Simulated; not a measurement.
# C₂HIO: one molecule under many settings

Aim: run C₂HIO under a spread of inputs, and see what each costs and gives.

Computed with an electronic-structure code, Gaussian basis. Level: the settings change from run to run.

### Step 1. The molecule

An earlier PBE0-D4 in a triple-zeta def2 set relaxation fixed the geometry. I takes a core potential in def2 sets; no spin-orbit term is included.

5 atoms, charge 0, spin multiplicity 1.

Atoms are counted from 1 here; the program's logs count them from 0.

Bond lengths: I1–C2 2.070 Å, C2–C3 1.306 Å, C2–H5 1.078 Å, C3–O4 1.156 Å. Angles: I1–C2–C3 118.5°, I1–C2–H5 119.4°, C3–C2–H5 122.1°, C2–C3–O4 179.2°.

### Step 2. PBE0/STO-3G

This run has the search for lower states set to off.

The input, in.yaml:

```yaml
crystal:
  periodic: [false, false, false]
  atoms:
    - {symbol: I, position_ang: [-1.943692, -0.748690, 0.592280]}
    - {symbol: C, position_ang: [0.070659, -0.408460, 0.256539]}
    - {symbol: C, position_ang: [0.417214, 0.624215, -0.464186]}
    - {symbol: O, position_ang: [0.707823, 1.542232, -1.104015]}
    - {symbol: H, position_ang: [0.797895, -1.082895, 0.677982]}
basis:
  gaussian: {orbitals: STO-3G}
hamiltonian: {xc: {name: PBE0}}
scf: {lower_state_search: off}
```

The run is started by

```bash
dft run in.yaml --threads 2 --pin off --events-out ev --progress --plain --max-ram 4352MiB
```

Standard output:

```text
Functional definition: PBE0
  name "PBE0"
  cite "Adamo & Barone, J. Chem. Phys. 110, 6158 (1999) doi:10.1063/1.478522"
  cite "Perdew, Burke & Ernzerhof, Phys. Rev. Lett. 77, 3865 (1996) doi:10.1103/PhysRevLett.77.3865"
  parent pbe
  parameter a = 0.25
  parameter kappa = 0.804
  parameter beta = 0.06672455060314922
  exchange = (1 - a)*pbe_x(kappa = kappa, mu = beta*pi^2/3) + a*exact_x
  correlation = pbe_c(beta = beta)
these checks for a lower state are left out or cut short: stability, starts, cluster_reference, orbital_swaps, neighbouring_geometries, increment
513 factors; integrals over basis functions are off by at most 2.8e-5 eV
mean field evaluation 1: about -190543.7670 eV, gradient 1.8e1 eV
mean field evaluation 2: about -190542.3726 eV, gradient 3.2e1 eV
mean field evaluation 4: about -190544.7796 eV, gradient 2.2e0 eV
mean field evaluation 8: about -190544.7597 eV, gradient 3.3e-2 eV
mean field -190544.75974913 eV, -7002.3907649037 hartree, gradient 9.2e-6 eV, S^2 0.000000; 0 other end points of the search recorded, 0 dependent functions left out
reference -190544.75976012 eV, -7002.3907653074 hartree; 37, 37 occupied and 6, 6 virtual orbitals, 513 factors
Total energy: -190544.75976012 eV, -7002.3907653074 hartree
Checks for a lower state left out: stability, starts, cluster_reference, orbital_swaps, neighbouring_geometries, increment
```

Wall time 0.25 s (2 threads of AMD EPYC 9R45, shared host).

### Step 3. RPBE/def2-SVPD

This run has charge -1, multiplicity 2, restricted open-shell orbitals, a grid of angular degree 11, a point charge of 1.00 e beside it, D3(BJ) with three-body dispersion, high accuracy.

in.yaml: that of step 2 with these lines changed.

```diff
@@ -9,4 +9,7 @@
 basis:
-  gaussian: {orbitals: STO-3G}
-hamiltonian: {xc: {name: PBE0}}
-scf: {lower_state_search: off}
+  gaussian: {orbitals: def2-SVPD, final_grid: {core_spheres: 5, valence_spheres: 4, degree: 11}, point_charges: [{charge: 1.00, position_ang: [3.959, -0.789, -0.644]}]}
+total_charge: -1
+magnetization: {spin_polarized: false, initial_magnetization: 1}
+hamiltonian: {xc: {name: RPBE}, dispersion: d3bjatm}
+accuracy: high
+output: {forces: true}
```

Launched as before.

Standard output, shortened:

```text
Functional definition: RPBE
  name "RPBE"
  cite "Hammer, Hansen & Nørskov, Phys. Rev. B 59, 7413 (1999) doi:10.1103/PhysRevB.59.7413"
  cite "Perdew, Burke & Ernzerhof, Phys. Rev. Lett. 77, 3865 (1996) doi:10.1103/PhysRevLett.77.3865"
[...]
2218 factors; integrals over basis functions are off by at most 3.6e-9 eV
[...]
mean field -12239.48087757 eV, -449.7926260325 hartree, gradient 8.1e-8 eV, S^2 0.750000; 5 other end points of the search recorded, 0 dependent functions left out
[...]
reference -12239.48088279 eV, -449.7926262243 hartree; 24, 23 occupied and 82, 83 virtual orbitals, 2218 factors
Total energy: -12240.20232153 eV, -449.8191386090 hartree
Atom 0 at    -1.943692    -0.748690     0.592280 Å, force    -2.634059    -0.654202     0.592133 eV/Å
Atom 1 at     0.070659    -0.408460     0.256539 Å, force     1.112556     0.144873    -0.105839 eV/Å
Atom 2 at     0.417214     0.624215    -0.464186 Å, force     2.860164    -3.626859     1.930407 eV/Å
Atom 3 at     0.707823     1.542232    -1.104015 Å, force    -0.208850     4.266831    -2.826613 eV/Å
Atom 4 at     0.797895    -1.082895     0.677982 Å, force     0.124599    -0.494810     0.236795 eV/Å
Dipole moment:    -1.633788    -0.368018     0.498954 e Å
```

Run time: 3.7 s. Hardware: 2 threads of AMD EPYC 9R45, shared host.

Largest force 5.122 eV/Å.

### Step 4. SVWN5/def2-TZVPD

Options: a grid of angular degree 47.

The input, in.yaml:

```yaml
crystal:
  periodic: [false, false, false]
  atoms:
    - {symbol: I, position_ang: [-1.943692, -0.748690, 0.592280]}
    - {symbol: C, position_ang: [0.070659, -0.408460, 0.256539]}
    - {symbol: C, position_ang: [0.417214, 0.624215, -0.464186]}
    - {symbol: O, position_ang: [0.707823, 1.542232, -1.104015]}
    - {symbol: H, position_ang: [0.797895, -1.082895, 0.677982]}
basis:
  gaussian: {orbitals: def2-TZVPD, final_grid: {core_spheres: 20, valence_spheres: 16, degree: 47}}
hamiltonian: {xc: {name: SVWN5}}
output: {forces: true}
```

Same command.

Standard output, shortened:

```text
Functional definition: SVWN5
  name "SVWN5"
  cite "Dirac, Proc. Camb. Phil. Soc. 26, 376 (1930) doi:10.1017/S0305004100016108"
  cite "Slater, Phys. Rev. 81, 385 (1951) doi:10.1103/PhysRev.81.385"
  cite "Vosko, Wilk & Nusair, Can. J. Phys. 58, 1200 (1980) doi:10.1139/p80-159"
[...]
997 factors; their error is unknown
[...]
mean field -12194.26256689 eV, -448.1308837650 hartree, gradient 4.9e-5 eV, S^2 0.000000; 0 other end points of the search recorded, 0 dependent functions left out
[...]
reference -12194.26261217 eV, -448.1308854292 hartree; 23, 23 occupied and 159, 159 virtual orbitals, 997 factors
Total energy: -12194.26261217 eV, -448.1308854292 hartree
Atom 0 at    -1.943692    -0.748690     0.592280 Å, force     0.137310     0.036290    -0.031809 eV/Å
Atom 1 at     0.070659    -0.408460     0.256539 Å, force    -0.302907     0.234791    -0.144052 eV/Å
Atom 2 at     0.417214     0.624215    -0.464186 Å, force    -0.237626    -0.516807     0.363909 eV/Å
Atom 3 at     0.707823     1.542232    -1.104015 Å, force     0.169237     0.513862    -0.358432 eV/Å
Atom 4 at     0.797895    -1.082895     0.677982 Å, force     0.233987    -0.268135     0.170384 eV/Å
Dipole moment:     0.059120    -0.206122     0.137239 e Å
```

It took 1.3 s on 2 threads of AMD EPYC 9R45, shared host.

Largest force 0.675 eV/Å, dipole 1.22 D.

### Step 5. B97/def2-mTZVP

in.yaml: that of step 4 with these lines changed.

```diff
@@ -9,4 +9,4 @@
 basis:
-  gaussian: {orbitals: def2-TZVPD, final_grid: {core_spheres: 20, valence_spheres: 16, degree: 47}}
-hamiltonian: {xc: {name: SVWN5}}
+  gaussian: {orbitals: def2-mTZVP}
+hamiltonian: {xc: {name: B97}}
 output: {forces: true}
```

Launched as before.

Standard output, shortened:

```text
Functional definition: B97
  name "B97"
  cite "Becke, J. Chem. Phys. 107, 8554 (1997) doi:10.1063/1.475007"
[...]
      + integral(e_c_pw_opposite_spin*poly(b97_u_opposite, cos0, cos1, cos2))
931 factors; integrals over basis functions are off by at most 9.1e-4 eV
[...]
mean field -12235.47760734 eV, -449.6455085653 hartree, gradient 5.4e-5 eV, S^2 0.000000; 0 other end points of the search recorded, 0 dependent functions left out
[...]
reference -12235.47762634 eV, -449.6455092636 hartree; 23, 23 occupied and 78, 78 virtual orbitals, 931 factors
Total energy: -12235.47762634 eV, -449.6455092636 hartree
Atom 0 at    -1.943692    -0.748690     0.592280 Å, force    -0.499902    -0.132585     0.116080 eV/Å
Atom 1 at     0.070659    -0.408460     0.256539 Å, force     0.317288    -0.088414     0.043853 eV/Å
Atom 2 at     0.417214     0.624215    -0.464186 Å, force    -0.072916    -0.501108     0.344712 eV/Å
Atom 3 at     0.707823     1.542232    -1.104015 Å, force     0.238782     0.769091    -0.535736 eV/Å
Atom 4 at     0.797895    -1.082895     0.677982 Å, force     0.016748    -0.046984     0.031092 eV/Å
Dipole moment:     0.066796    -0.202861     0.134625 e Å
```

Wall time 2 s (2 threads of AMD EPYC 9R45, shared host).

Largest force 0.967 eV/Å, dipole 1.21 D.

### Step 6. SPW92/def2-TZVPD

Set apart from the defaults: unrestricted orbitals.

in.yaml: that of step 5 with these lines changed.

```diff
@@ -9,4 +9,5 @@
 basis:
-  gaussian: {orbitals: def2-mTZVP}
-hamiltonian: {xc: {name: B97}}
+  gaussian: {orbitals: def2-TZVPD}
+magnetization: {spin_polarized: true, initial_magnetization: 0}
+hamiltonian: {xc: {name: SPW92}}
 output: {forces: true}
```

Launched as before.

Standard output, shortened:

```text
Functional definition: SPW92
  name "SPW92"
  cite "Dirac, Proc. Camb. Phil. Soc. 26, 376 (1930) doi:10.1017/S0305004100016108"
  cite "Slater, Phys. Rev. 81, 385 (1951) doi:10.1103/PhysRev.81.385"
  cite "Perdew & Wang, Phys. Rev. B 45, 13244 (1992) doi:10.1103/PhysRevB.45.13244"
[...]
997 factors; their error is unknown
[...]
mean field -12193.86653944 eV, -448.1163300248 hartree, gradient 2.5e-5 eV, S^2 0.000000; 0 other end points of the search recorded, 0 dependent functions left out
[...]
reference -12193.86658464 eV, -448.1163316859 hartree; 23, 23 occupied and 159, 159 virtual orbitals, 997 factors
Total energy: -12193.86658464 eV, -448.1163316859 hartree
Atom 0 at    -1.943692    -0.748690     0.592280 Å, force     0.129861     0.034806    -0.030414 eV/Å
Atom 1 at     0.070659    -0.408460     0.256539 Å, force    -0.304555     0.229718    -0.140515 eV/Å
Atom 2 at     0.417214     0.624215    -0.464186 Å, force    -0.237509    -0.518222     0.364867 eV/Å
Atom 3 at     0.707823     1.542232    -1.104015 Å, force     0.173258     0.526511    -0.367249 eV/Å
Atom 4 at     0.797895    -1.082895     0.677982 Å, force     0.238945    -0.272813     0.173312 eV/Å
Dipole moment:     0.059397    -0.205898     0.137072 e Å
```

Wall time 1.4 s (2 threads of AMD EPYC 9R45, shared host).

Largest force 0.677 eV/Å, dipole 1.22 D, ⟨S²⟩ 0.000.

### Step 7. wB97X/def2-SVP

Set apart from the defaults: charge +1, multiplicity 2, finite nuclei, high accuracy.

in.yaml: that of step 6 with these lines changed.

```diff
@@ -9,5 +9,7 @@
 basis:
-  gaussian: {orbitals: def2-TZVPD}
-magnetization: {spin_polarized: true, initial_magnetization: 0}
-hamiltonian: {xc: {name: SPW92}}
+  gaussian: {orbitals: def2-SVP, nuclear_model: gaussian}
+total_charge: 1
+magnetization: {spin_polarized: true, initial_magnetization: 1}
+hamiltonian: {xc: {name: wB97X}}
+accuracy: high
 output: {forces: true}
```

The command is unchanged.

Standard output, shortened:

```text
Functional definition: wB97X
  name "wB97X"
  cite "Chai & Head-Gordon, J. Chem. Phys. 128, 084106 (2008) doi:10.1063/1.2834918"
  cite "Becke, J. Chem. Phys. 107, 8554 (1997) doi:10.1063/1.475007"
[...]
  # The coefficients of nought are those of the uniform gas.
[...]
      + exact_x_lr(omega)
[...]
      + integral(e_c_pw_opposite_spin*poly(b97_u_opposite, 1, cos1, cos2, cos3, cos4))
1677 factors; integrals over basis functions are off by at most 3.5e-9 eV
300 factors; integrals over basis functions are off by at most 1.8e-9 eV
[...]
mean field -12224.68690658 eV, -449.2489576264 hartree, gradient 6.4e-8 eV, S^2 0.757733; 2 other end points of the search recorded, 0 dependent functions left out
[...]
reference -12224.68690472 eV, -449.2489575580 hartree; 23, 22 occupied and 50, 51 virtual orbitals, 1677 factors
Total energy: -12224.68690472 eV, -449.2489575580 hartree
Atom 0 at    -1.943692    -0.748690     0.592280 Å, force     1.256651     0.191068    -0.195064 eV/Å
Atom 1 at     0.070659    -0.408460     0.256539 Å, force    -2.771927    -2.346552     1.740494 eV/Å
Atom 2 at     0.417214     0.624215    -0.464186 Å, force     1.633938     4.646848    -3.247218 eV/Å
Atom 3 at     0.707823     1.542232    -1.104015 Å, force    -0.662731    -2.068912     1.442436 eV/Å
Atom 4 at     0.797895    -1.082895     0.677982 Å, force     0.544069    -0.422451     0.259352 eV/Å
Dipole moment:     0.504833     0.003038    -0.028160 e Å
```

Run time: 14 s. Hardware: 2 threads of AMD EPYC 9R45, shared host; peak memory 0.68 GiB.

Largest force 5.900 eV/Å, ⟨S²⟩ 0.758.

### Step 8. PBE/def2-mTZVP

Options: finite nuclei, D3(BJ) dispersion.

in.yaml: that of step 7 with these lines changed.

```diff
@@ -9,7 +9,3 @@
 basis:
-  gaussian: {orbitals: def2-SVP, nuclear_model: gaussian}
-total_charge: 1
-magnetization: {spin_polarized: true, initial_magnetization: 1}
-hamiltonian: {xc: {name: wB97X}}
-accuracy: high
-output: {forces: true}
+  gaussian: {orbitals: def2-mTZVP, nuclear_model: gaussian}
+hamiltonian: {xc: {name: PBE}, dispersion: d3bj}
```

The command is unchanged.

Standard output:

```text
Functional definition: PBE
  name "PBE"
  cite "Perdew, Burke & Ernzerhof, Phys. Rev. Lett. 77, 3865 (1996) doi:10.1103/PhysRevLett.77.3865"
  parent pbe
  parameter kappa = 0.804
  parameter beta = 0.06672455060314922
  exchange = pbe_x(kappa = kappa, mu = beta*pi^2/3)
  correlation = pbe_c(beta = beta)
877 factors; their error is unknown
mean field evaluation 1: about -12221.2794 eV, gradient 6.4e1 eV
mean field evaluation 2: about -12174.1384 eV, gradient 1.3e2 eV
mean field evaluation 4: about -12228.2999 eV, gradient 3.6e1 eV
mean field evaluation 8: about -12230.9593 eV, gradient 1.5e-1 eV
mean field evaluation 16: about -12230.9441 eV, gradient 1.1e-4 eV
mean field -12230.94413754 eV, -449.4789066229 hartree, gradient 4.5e-5 eV, S^2 0.000000; 0 other end points of the search recorded, 0 dependent functions left out
reference -12230.94416808 eV, -449.4789077451 hartree; 23, 23 occupied and 78, 78 virtual orbitals, 877 factors
Total energy: -12231.05419101 eV, -449.4829510131 hartree
```

It took 0.6 s on 2 threads of AMD EPYC 9R45, shared host.

### Step 9. All runs side by side

| level | charge | multiplicity | geometry | functions | energy (eV) | time |
| --- | --- | --- | --- | --- | --- | --- |
| PBE0/STO-3G | 0 | 1 | relaxed | 43 | -190544.760 | 0.25 s |
| RPBE/def2-SVPD | -1 | 2 | relaxed, point charge | 106 | -12240.202 | 3.7 s |
| SVWN5/def2-TZVPD | 0 | 1 | relaxed | 182 | -12194.263 | 1.3 s |
| B97/def2-mTZVP | 0 | 1 | relaxed | 101 | -12235.478 | 2 s |
| SPW92/def2-TZVPD | 0 | 1 | relaxed | 182 | -12193.867 | 1.4 s |
| wB97X/def2-SVP | 1 | 2 | relaxed | 73 | -12224.687 | 14 s |
| PBE/def2-mTZVP | 0 | 1 | relaxed | 101 | -12231.054 | 0.6 s |

### Step 10. Results

```
                                         quantity                 value
                                             runs                     7
                                         quickest   PBE0/STO-3G, 0.25 s
                                          slowest  wB97X/def2-SVP, 14 s
spread of total energies, same state and geometry           178350.9 eV
                  dipole, same state and geometry        1.21 to 1.22 D
```

**Reading.** Run time spans a factor of 56, from PBE0/STO-3G to wB97X/def2-SVP. The jobs differ in tasks and options as well as level. The totals spread over 178351 eV; they can't be compared across methods or bases. At the PBE0-D4/def2-TZVP geometry and in the same state, runs without warnings or point charges leave forces up to 0.97 eV/Å (B97/def2-mTZVP). At that geometry and state the dipole changes by 1 % between the lowest and highest value.
